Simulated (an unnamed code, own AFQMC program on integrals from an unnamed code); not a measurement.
# Se2+ (quartet): quantum Monte Carlo beside coupled cluster, cc-pVDZ

Aim: compute Se2+ (quartet) with auxiliary-field quantum Monte Carlo on the same integrals as coupled cluster, and set the energies side by side.

Computed with the unnamed code, Gaussian basis, and an in-house AFQMC program on its integrals; all values are calculated. Level: cc-pVDZ, frozen cores.

The runs, in order: PBE (unrestricted); r2SCAN (unrestricted); PBE0 (unrestricted); B3LYP (unrestricted); wB97M-V (unrestricted); B2PLYP (unrestricted); CCSD(T) on UHF; CCSDT(Q) on UHF; CCSD(T) on UHF; CCSD(T) on UHF; Phaseless AFQMC, CISD trial on UHF; Phaseless AFQMC, single-determinant trial on UHF; Free-projection AFQMC, CISD trial on UHF; Free-projection AFQMC, CISD trial on UHF.

3 further runs of the same task are left out: 3 that didn't finish.

## Step 1: What is computed

The geometry is a PBE0/def2-TZVP stationary point (not a proven minimum). No spin-orbit coupling is included. The filled d shell of Se may be among the frozen orbitals whatever the setting's name suggests; the logs give the count.

2 atoms, charge 1, spin multiplicity 4.

Atoms are counted from 1 here; the program's logs count them from 0.

Bond lengths: Se1–Se2 2.310 Å.

## Step 2: PBE (unrestricted)

File in.yaml:

```yaml
crystal:
  periodic: [false, false, false]
  atoms:
    - {symbol: Se, position_ang: [0.000000, 0.000000, 0.000000]}
    - {symbol: Se, position_ang: [0.000000, 0.000000, 2.309600]}
basis:
  gaussian: {orbitals: cc-pVDZ}
total_charge: 1
magnetization: {spin_polarized: true, initial_magnetization: 3}
hamiltonian: {xc: {name: PBE}}
output: {orbitals: {seedname: orbitals}}
```

Launch:

```bash
> dft run in.yaml --threads 1 --pin off --events-out ev --progress --plain --max-ram 1843MiB
```

Output:

```text
Functional definition: PBE
  name "PBE"
  cite "Perdew, Burke & Ernzerhof, Phys. Rev. Lett. 77, 3865 (1996) doi:10.1103/PhysRevLett.77.3865"
  parent pbe
  parameter kappa = 0.804
  parameter beta = 0.06672455060314922
  exchange = pbe_x(kappa = kappa, mu = beta*pi^2/3)
  correlation = pbe_c(beta = beta)
660 factors; integrals over basis functions are off by at most 1.3e-3 eV
mean field evaluation 1: about -130667.4484 eV, gradient 8.7e0 eV
mean field evaluation 2: about -130667.6509 eV, gradient 7.6e0 eV
mean field evaluation 4: about -130667.9859 eV, gradient 2.4e-1 eV
mean field evaluation 8: about -130667.9849 eV, gradient 4.4e-3 eV
mean field evaluation 16: about -130667.9236 eV, gradient 2.7e0 eV
mean field -130667.98494831 eV, -4801.9598769089 hartree, gradient 3.4e-6 eV, S^2 3.753011; 3 other end points of the search recorded, 0 dependent functions left out
reference -130667.98497166 eV, -4801.9598777670 hartree; 35, 32 occupied and 19, 22 virtual orbitals, 660 factors
Total energy: -130667.98497166 eV, -4801.9598777670 hartree
```

It took 2.6 s on 1 thread of Arm Neoverse V1, shared host.

From the report: ⟨S²⟩ of the determinant 3.753 (pure quartet: 3.75).

## Step 3: r2SCAN (unrestricted)

Changes to in.yaml since step 2:

```diff
@@ -9,3 +9,2 @@
 magnetization: {spin_polarized: true, initial_magnetization: 3}
-hamiltonian: {xc: {name: PBE}}
-output: {orbitals: {seedname: orbitals}}
+hamiltonian: {xc: {name: r2SCAN}}
```

The command is unchanged.

Output:

```text
Functional definition: r2SCAN
  name "r2SCAN"
  cite "Furness, Kaplan, Ning, Perdew & Sun, J. Phys. Chem. Lett. 11, 8208 (2020) doi:10.1021/acs.jpclett.0c02405"
  cite "Furness, Kaplan, Ning, Perdew & Sun, J. Phys. Chem. Lett. 11, 9248 (2020) doi:10.1021/acs.jpclett.0c03077"
  parent r2scan
  parameter k0 = 0.174
  parameter k1 = 0.065
  parameter a1 = 4.9479
  exchange = r2scan_x(k0 = k0, k1 = k1, a1 = a1)
  correlation = r2scan_c
660 factors; integrals over basis functions are off by at most 1.3e-3 eV
mean field evaluation 1: about -130686.3218 eV, gradient 7.8e0 eV
mean field evaluation 2: about -130686.5505 eV, gradient 5.9e0 eV
mean field evaluation 4: about -130686.7427 eV, gradient 2.3e-1 eV
mean field evaluation 8: about -130686.7405 eV, gradient 7.8e-3 eV
mean field evaluation 16: about -130686.7410 eV, gradient 5.9e-2 eV
mean field -130686.74047946 eV, -4802.6491299661 hartree, gradient 6.9e-6 eV, S^2 3.757579; 3 other end points of the search recorded, 0 dependent functions left out
reference -130686.74048666 eV, -4802.6491302304 hartree; 35, 32 occupied and 19, 22 virtual orbitals, 660 factors
Total energy: -130686.74048666 eV, -4802.6491302304 hartree
```

Wall time 7 s (1 thread of Arm Neoverse V1, shared host).

From the report: ⟨S²⟩ of the determinant 3.758 (pure quartet: 3.75).

## Step 4: PBE0 (unrestricted)

Changes to in.yaml since step 3:

```diff
@@ -9,2 +9,3 @@
 magnetization: {spin_polarized: true, initial_magnetization: 3}
-hamiltonian: {xc: {name: r2SCAN}}
+hamiltonian: {xc: {name: PBE0}}
+output: {orbitals: {seedname: orbitals}}
```

Launched as before.

Output:

```text
Functional definition: PBE0
  name "PBE0"
  cite "Adamo & Barone, J. Chem. Phys. 110, 6158 (1999) doi:10.1063/1.478522"
  cite "Perdew, Burke & Ernzerhof, Phys. Rev. Lett. 77, 3865 (1996) doi:10.1103/PhysRevLett.77.3865"
  parent pbe
  parameter a = 0.25
  parameter kappa = 0.804
  parameter beta = 0.06672455060314922
  exchange = (1 - a)*pbe_x(kappa = kappa, mu = beta*pi^2/3) + a*exact_x
  correlation = pbe_c(beta = beta)
660 factors; integrals over basis functions are off by at most 1.3e-3 eV
mean field evaluation 1: about -130671.6892 eV, gradient 6.5e0 eV
mean field evaluation 2: about -130671.8865 eV, gradient 3.9e0 eV
mean field evaluation 4: about -130671.9650 eV, gradient 1.5e-1 eV
mean field evaluation 8: about -130671.9652 eV, gradient 5.7e-3 eV
mean field -130671.96516457 eV, -4802.1061471589 hartree, gradient 2.7e-5 eV, S^2 3.756217; 0 other end points of the search recorded, 0 dependent functions left out
reference -130671.96518198 eV, -4802.1061477986 hartree; 35, 32 occupied and 19, 22 virtual orbitals, 660 factors
Total energy: -130671.96518198 eV, -4802.1061477986 hartree
```

Run time: 2.5 s. Hardware: 1 thread of Arm Neoverse V1, shared host.

From the report: ⟨S²⟩ of the determinant 3.756 (pure quartet: 3.75).

## Step 5: B3LYP (unrestricted)

Changes to in.yaml since step 4:

```diff
@@ -9,3 +9,2 @@
 magnetization: {spin_polarized: true, initial_magnetization: 3}
-hamiltonian: {xc: {name: PBE0}}
-output: {orbitals: {seedname: orbitals}}
+hamiltonian: {xc: {name: B3LYP}}
```

Same command.

Output (excerpt; [...] marks lines left out):

```text
Functional definition: B3LYP
  name "B3LYP"
  cite "Stephens, Devlin, Chabalowski & Frisch, J. Phys. Chem. 98, 11623 (1994) doi:10.1021/j100096a001"
  cite "Becke, Phys. Rev. A 38, 3098 (1988) doi:10.1103/PhysRevA.38.3098"
  cite "Lee, Yang & Parr, Phys. Rev. B 37, 785 (1988) doi:10.1103/PhysRevB.37.785"
  cite "Vosko, Wilk & Nusair, Can. J. Phys. 58, 1200 (1980) doi:10.1139/p80-159"
[...]
660 factors; integrals over basis functions are off by at most 1.3e-3 eV
[...]
mean field -130689.32728740 eV, -4802.7441934043 hartree, gradient 2.1e-5 eV, S^2 3.754517; 1 other end points of the search recorded, 0 dependent functions left out
reference -130689.32745874 eV, -4802.7441997008 hartree; 35, 32 occupied and 19, 22 virtual orbitals, 660 factors
Total energy: -130689.32745874 eV, -4802.7441997008 hartree
```

It took 3.2 s on 1 thread of Arm Neoverse V1, shared host.

From the report: ⟨S²⟩ of the determinant 3.755 (pure quartet: 3.75).

## Step 6: wB97M-V (unrestricted)

Changes to in.yaml since step 5:

```diff
@@ -9,2 +9,3 @@
 magnetization: {spin_polarized: true, initial_magnetization: 3}
-hamiltonian: {xc: {name: B3LYP}}
+hamiltonian: {xc: {name: wB97M-V}}
+output: {orbitals: {seedname: orbitals}}
```

The command is unchanged.

Output (excerpt; [...] marks lines left out):

```text
Functional definition: wB97M-V
  name "wB97M-V"
  cite "Mardirossian & Head-Gordon, J. Chem. Phys. 144, 214110 (2016) doi:10.1063/1.4952647"
  cite "Becke, J. Chem. Phys. 107, 8554 (1997) doi:10.1063/1.475007"
  cite "Vydrov & Van Voorhis, J. Chem. Phys. 133, 244103 (2010) doi:10.1063/1.3521275"
  # Of w^i u^j: cxij and so on, Table III.
[...]
  gx(w, u) = 1 - cx + cx01*u + cx10*w
  gss(w, u) = css00 + css04*u^4 + css10*w + css20*w^2 + css43*w^4*u^3
  gos(w, u) = cos00 + cos10*w + (cos20 + cos21*u)*w^2 + (cos60 + cos61*u)*w^6
[...]
      + integral(e_c_pw_mod_opposite_spin*gos(b97_w_opposite, b97_u_opposite)) + vv10(b, c)
660 factors; integrals over basis functions are off by at most 1.3e-3 eV
134 factors; integrals over basis functions are off by at most 7.3e-6 eV
[...]
mean field -130680.10755036 eV, -4802.4053743173 hartree, gradient 2.9e-5 eV, S^2 3.756341; 0 other end points of the search recorded, 0 dependent functions left out
reference -130680.10757688 eV, -4802.4053752920 hartree; 35, 32 occupied and 19, 22 virtual orbitals, 660 factors
Total energy: -130680.10757688 eV, -4802.4053752920 hartree
```

It took 10 s on 1 thread of Arm Neoverse V1, shared host; peak memory 0.26 GiB.

From the report: ⟨S²⟩ of the determinant 3.756 (pure quartet: 3.75).

## Step 7: B2PLYP (unrestricted)

Changes to in.yaml since step 6:

```diff
@@ -9,3 +9,3 @@
 magnetization: {spin_polarized: true, initial_magnetization: 3}
-hamiltonian: {xc: {name: wB97M-V}}
-output: {orbitals: {seedname: orbitals}}
+hamiltonian: {xc: {name: B2PLYP}}
+correlation: {electrons: outside_noble_gas}
```

The command is unchanged.

Output (excerpt; [...] marks lines left out):

```text
Functional definition: B2PLYP
  name "B2PLYP"
  cite "Grimme, J. Chem. Phys. 124, 034108 (2006) doi:10.1063/1.2148954"
  cite "Becke, Phys. Rev. A 38, 3098 (1988) doi:10.1103/PhysRevA.38.3098"
  cite "Lee, Yang & Parr, Phys. Rev. B 37, 785 (1988) doi:10.1103/PhysRevB.37.785"
[...]
660 factors; integrals over basis functions are off by at most 1.3e-3 eV
[...]
mean field -130662.81092394 eV, -4801.7697350204 hartree, gradient 3.7e-6 eV, S^2 3.761150; 0 other end points of the search recorded, 0 dependent functions left out
28 core orbitals not correlated: weight in the atoms' cores, before any rotation towards them, 1.000 or more for the frozen orbitals, at most 0.000 for the correlated occupied ones
reference -130662.81103241 eV, -4801.7697390067 hartree; 7, 4 occupied and 19, 22 virtual orbitals, 660 factors
second order -5.91487754 eV of doubles, -0.00000000 eV of singles
Total energy: -130664.40804934 eV, -4801.8284282965 hartree
```

Run time: 3 s. Hardware: 1 thread of Arm Neoverse V1, shared host.

From the report: ⟨S²⟩ of the determinant 3.761 (pure quartet: 3.75).

## Step 8: CCSD(T) on UHF

Changes to in.yaml since step 7:

```diff
@@ -9,3 +9,2 @@
 magnetization: {spin_polarized: true, initial_magnetization: 3}
-hamiltonian: {xc: {name: B2PLYP}}
-correlation: {electrons: outside_noble_gas}
+correlation: {method: ccsd_t, electrons: outside_noble_gas, hamiltonian_folder: ham}
```

Same command.

Output (excerpt; [...] marks lines left out):

```text
Functional definition: HF
  name "HF"
  cite "Fock, Z. Phys. 61, 126 (1930) doi:10.1007/BF01340294"
  parent pbe
[...]
660 factors; integrals over basis functions are off by at most 1.3e-3 eV
[...]
mean field -130595.82675345 eV, -4799.3081121587 hartree, gradient 1.1e-6 eV, S^2 3.777858; 9 other end points of the search recorded, 0 dependent functions left out
determinant -130595.82675345 eV, -4799.3081121587 hartree, with singles and doubles -130601.20511503 eV, -4799.5057633009 hartree
determinant -130593.48528488 eV, -4799.2220647756 hartree, with singles and doubles -130599.34110229 eV, -4799.4372620963 hartree
determinant -130592.84791303 eV, -4799.1986417923 hartree, with singles and doubles -130598.54577016 eV, -4799.4080341795 hartree
determinant -130592.51880819 eV, -4799.1865474124 hartree, with singles and doubles -130597.48205289 eV, -4799.3689432909 hartree
28 core orbitals not correlated: weight in the atoms' cores, before any rotation towards them, 1.000 or more for the frozen orbitals, at most 0.000 for the correlated occupied ones
reference -130595.82675345 eV, -4799.3081121587 hartree; 7, 4 occupied and 19, 22 virtual orbitals, 660 factors
second order -4.62937986 eV of doubles, -0.00000000 eV of singles
cycle   1  -5.37852050 eV  change   -1.6e-4 eV  update   5.2e-4
[...]
cycle   6  -5.37867349 eV  change   -4.5e-6 eV  update   1.7e-6
perturbative correction -0.18553632 eV, -0.0068183340 hartree
Total energy: -130601.39096327 eV, -4799.5125930978 hartree
```

Wall time 7.5 s (1 thread of Arm Neoverse V1, shared host).

From the report: ⟨S²⟩ of the determinant 3.778 (pure quartet: 3.75); correlation -5.5642 eV; T1 0.013; largest double amplitude 0.10.

This run also writes the integrals to the folder ham.

## Step 9: CCSDT(Q) on UHF

Changes to in.yaml since step 8:

```diff
@@ -9,2 +9,2 @@
 magnetization: {spin_polarized: true, initial_magnetization: 3}
-correlation: {method: ccsd_t, electrons: outside_noble_gas, hamiltonian_folder: ham}
+correlation: {method: ccsdt_q, electrons: outside_noble_gas}
```

Same command.

Output (excerpt; [...] marks lines left out):

```text
Functional definition: HF
  name "HF"
  cite "Fock, Z. Phys. 61, 126 (1930) doi:10.1007/BF01340294"
  parent pbe
[...]
1052 factors; integrals over basis functions are off by at most 1.4e-7 eV
[...]
mean field -130595.82686128 eV, -4799.3081161212 hartree, gradient 2.5e-6 eV, S^2 3.777858; 9 other end points of the search recorded, 0 dependent functions left out
determinant -130595.82686128 eV, -4799.3081161212 hartree, with singles and doubles -130601.20521316 eV, -4799.5057669071 hartree
determinant -130593.48540117 eV, -4799.2220690493 hartree, with singles and doubles -130599.34119842 eV, -4799.4372656289 hartree
determinant -130592.84800624 eV, -4799.1986452177 hartree, with singles and doubles -130598.54587172 eV, -4799.4080379119 hartree
determinant -130592.51890997 eV, -4799.1865511527 hartree, with singles and doubles -130597.48215577 eV, -4799.3689470716 hartree
28 core orbitals not correlated: weight in the atoms' cores, before any rotation towards them, 1.000 or more for the frozen orbitals, at most 0.000 for the correlated occupied ones
reference -130595.82686128 eV, -4799.3081161212 hartree; 7, 4 occupied and 19, 22 virtual orbitals, 1052 factors
second order -4.62937385 eV of doubles, -0.00000000 eV of singles
cycle   1  -5.15351073 eV  change   -5.2e-1 eV  update   7.5e-2
[...]
cycle  15  -5.59445700 eV  change    1.4e-7 eV  update   8.7e-7
perturbative correction -0.01610450 eV, -0.0005918293 hartree
Total energy: -130601.43742277 eV, -4799.5143004531 hartree
```

It took 16 s on 1 thread of Arm Neoverse V1, shared host.

From the report: ⟨S²⟩ of the determinant 3.778 (pure quartet: 3.75); correlation -5.6106 eV; T1 0.014; largest double amplitude 0.12.

## Step 10: CCSD(T) on UHF

File in.yaml:

```yaml
crystal:
  periodic: [false, false, false]
  atoms:
    - {symbol: Se, position_ang: [0.000000, 0.000000, 0.000000]}
    - {symbol: Se, position_ang: [0.000000, 0.000000, 2.309600]}
basis:
  gaussian: {orbitals: def2-TZVPP}
total_charge: 1
magnetization: {spin_polarized: true, initial_magnetization: 3}
correlation: {method: ccsd_t, electrons: outside_noble_gas}
```

Launched as before.

Output (excerpt; [...] marks lines left out):

```text
Functional definition: HF
  name "HF"
  cite "Fock, Z. Phys. 61, 126 (1930) doi:10.1007/BF01340294"
  parent pbe
[...]
653 factors; integrals over basis functions are off by at most 1.1e-3 eV
[...]
mean field -130597.66506439 eV, -4799.3756688396 hartree, gradient 4.6e-6 eV, S^2 3.791334; 9 other end points of the search recorded, 0 dependent functions left out
determinant -130597.66506439 eV, -4799.3756688396 hartree, with singles and doubles -130604.64895692 eV, -4799.6323221562 hartree
determinant -130595.36402839 eV, -4799.2911073262 hartree, with singles and doubles -130602.84331789 eV, -4799.5659661458 hartree
determinant -130594.63575356 eV, -4799.2643437200 hartree, with singles and doubles -130601.99191560 eV, -4799.5346776885 hartree
determinant -130594.38648390 eV, -4799.2551832290 hartree, with singles and doubles -130601.03697402 eV, -4799.4995842328 hartree
28 core orbitals not correlated: weight in the atoms' cores, before any rotation towards them, 1.000 or more for the frozen orbitals, at most 0.000 for the correlated occupied ones
reference -130597.66506439 eV, -4799.3756688396 hartree; 7, 4 occupied and 61, 64 virtual orbitals, 653 factors
second order -6.11367546 eV of doubles, -0.00000000 eV of singles
cycle   1  -6.94861195 eV  change   -2.7e-1 eV  update   1.6e-2
[...]
cycle   7  -6.96075674 eV  change   -5.6e-6 eV  update   7.1e-6
perturbative correction -0.34572396 eV, -0.0127051214 hartree
Total energy: -130604.97154510 eV, -4799.6441770531 hartree
```

It took 20 s on 1 thread of Arm Neoverse V1, shared host; peak memory 0.28 GiB.

From the report: ⟨S²⟩ of the determinant 3.791 (pure quartet: 3.75); correlation -7.3065 eV; T1 0.016; largest double amplitude 0.09.

## Step 11: CCSD(T) on UHF

Changes to in.yaml since step 10:

```diff
@@ -6,3 +6,3 @@
 basis:
-  gaussian: {orbitals: def2-TZVPP}
+  gaussian: {orbitals: "def2-QZVPP.json"}
 total_charge: 1
```

The command is unchanged.

Output (excerpt; [...] marks lines left out):

```text
Functional definition: HF
  name "HF"
  cite "Fock, Z. Phys. 61, 126 (1930) doi:10.1007/BF01340294"
  parent pbe
[...]
1197 factors; integrals over basis functions are off by at most 5.6e-4 eV
[...]
mean field -130600.26647279 eV, -4799.4712688350 hartree, gradient 5.3e-6 eV, S^2 3.792688; 10 other end points of the search recorded, 0 dependent functions left out
determinant -130600.26647279 eV, -4799.4712688350 hartree, with singles and doubles -130607.82300403 eV, -4799.7489662360 hartree
determinant -130597.95950951 eV, -4799.3864894980 hartree, with singles and doubles -130606.01576033 eV, -4799.6825512550 hartree
determinant -130597.24032786 eV, -4799.3600600600 hartree, with singles and doubles -130605.17394424 eV, -4799.6516150842 hartree
determinant -130597.00323840 eV, -4799.3513471829 hartree, with singles and doubles -130604.23157587 eV, -4799.6169836853 hartree
28 core orbitals not correlated: weight in the atoms' cores, before any rotation towards them, 1.000 or more for the frozen orbitals, at most 0.000 for the correlated occupied ones
reference -130600.26647279 eV, -4799.4712688350 hartree; 7, 4 occupied and 143, 146 virtual orbitals, 1197 factors
second order -6.67222898 eV of doubles, -0.00000000 eV of singles
cycle   1  -7.41266268 eV  change   -6.1e-1 eV  update   1.9e-2
[...]
cycle   7  -7.42853958 eV  change   -1.1e-5 eV  update   1.4e-5
perturbative correction -0.39504101 eV, -0.0145174895 hartree
Total energy: -130608.09005338 eV, -4799.7587801187 hartree
```

It took 1.9 min on 1 thread of Arm Neoverse V1, shared host; peak memory 1.5 GiB.

From the report: ⟨S²⟩ of the determinant 3.793 (pure quartet: 3.75); correlation -7.8236 eV; T1 0.016; largest double amplitude 0.09.

## Step 12: Phaseless AFQMC, CISD trial on UHF

It reads the integrals that the CCSD(T) run on this determinant wrote.

Launch:

```bash
> afqmc ham --method phaseless --trial cisd --walkers 60 --populations 1 --least-time 40 --time-step 0.005 --steps-per-block 50 --equilibration-blocks 28 --max-blocks 300 --target-error 0.0004 --factor-cut 1e-05 --start spin_pure --seed 2528 --release-times 0.24,0.51,0.99,1.62,2.4 --release-step 0.03 --release-every 4 --taylor-order 6
```

Output:

```text
orbitals 26  electrons 7 4  factors 187 of 660
reference energy -4799.30811216 Eh
CCSD correlation -0.19766256 Eh in 10 cycles, weight of the determinant in the CISD state 0.8824
energy of the start -4799.505026 Eh
 block  time / (1/Eh)  mean weight  energy / Eh
     1     0.250  0.9990  -4799.502526
     2     0.500  1.0011  -4799.504013
     3     0.750  1.0001  -4799.506968
     4     1.000  1.0013  -4799.509593
     5     1.250  1.0013  -4799.510974
     6     1.500  1.0023  -4799.511041
     7     1.750  0.9988  -4799.508999
     8     2.000  1.0003  -4799.511967
     9     2.250  1.0007  -4799.511890
    10     2.500  0.9985  -4799.511038
    11     2.750  1.0011  -4799.509088
    16     4.000  0.9991  -4799.509920
    21     5.250  0.9998  -4799.510681
    26     6.500  0.9998  -4799.513121
    31     7.750  1.0002  -4799.515720
    36     9.000  1.0004  -4799.514157
    41    10.250  1.0004  -4799.510180
    46    11.500  1.0001  -4799.515577
    51    12.750  0.9993  -4799.518761
    56    14.000  1.0015  -4799.515702
    61    15.250  1.0003  -4799.515702
    66    16.500  0.9994  -4799.511509
    71    17.750  0.9981  -4799.513418
    76    19.000  0.9990  -4799.528255
    81    20.250  0.9991  -4799.512057
    86    21.500  0.9996  -4799.513248
    91    22.750  0.9992  -4799.518752
    96    24.000  0.9985  -4799.511995
   101    25.250  1.0003  -4799.511142
   106    26.500  1.0019  -4799.512932
   111    27.750  1.0009  -4799.513990
   116    29.000  1.0022  -4799.513651
   121    30.250  0.9994  -4799.509881
   126    31.500  0.9989  -4799.513576
   131    32.750  1.0011  -4799.514376
   136    34.000  0.9972  -4799.509116
   141    35.250  0.9992  -4799.520517
   146    36.500  0.9990  -4799.513035
   151    37.750  1.0005  -4799.507749
   156    39.000  1.0007  -4799.511082
   161    40.250  0.9984  -4799.513211
   166    41.500  1.0003  -4799.516370
   171    42.750  1.0018  -4799.511502
   176    44.000  0.9983  -4799.514051
   181    45.250  0.9999  -4799.513405
   186    46.500  0.9996  -4799.511426
   191    47.750  0.9985  -4799.508036
   196    49.000  1.0007  -4799.514158
   201    50.250  1.0001  -4799.516643
   206    51.500  1.0000  -4799.515963
   211    52.750  0.9980  -4799.514479
   216    54.000  1.0008  -4799.509671
   221    55.250  0.9991  -4799.511456
   226    56.500  0.9992  -4799.512556
   231    57.750  0.9994  -4799.509408
   236    59.000  1.0010  -4799.513133
blocks merged  error / Eh  count
     1  0.000254  210
     2  0.000326  105
     4  0.000395  52
     8  0.000395  26
    16  0.000430  13
released: time / (1/Eh)  energy / Eh  error  mean overlap
  0.24  -4799.513898  0.000452  0.9992
  0.51  -4799.514475  0.000421  0.9877
  0.99  -4799.513502  0.000378  1.0001
  1.62  -4799.513470  0.000388  1.0147
  2.40  -4799.513506  0.000447  1.0098
energy -4799.513534 +/- 0.000395 Eh
```

Hardware: 1 thread of Arm Neoverse V1, shared host.

Energy -130601.4166 ± 0.0108 eV. Caveats: constraint bias not in the error.

(Continued in part 2 of 2.)
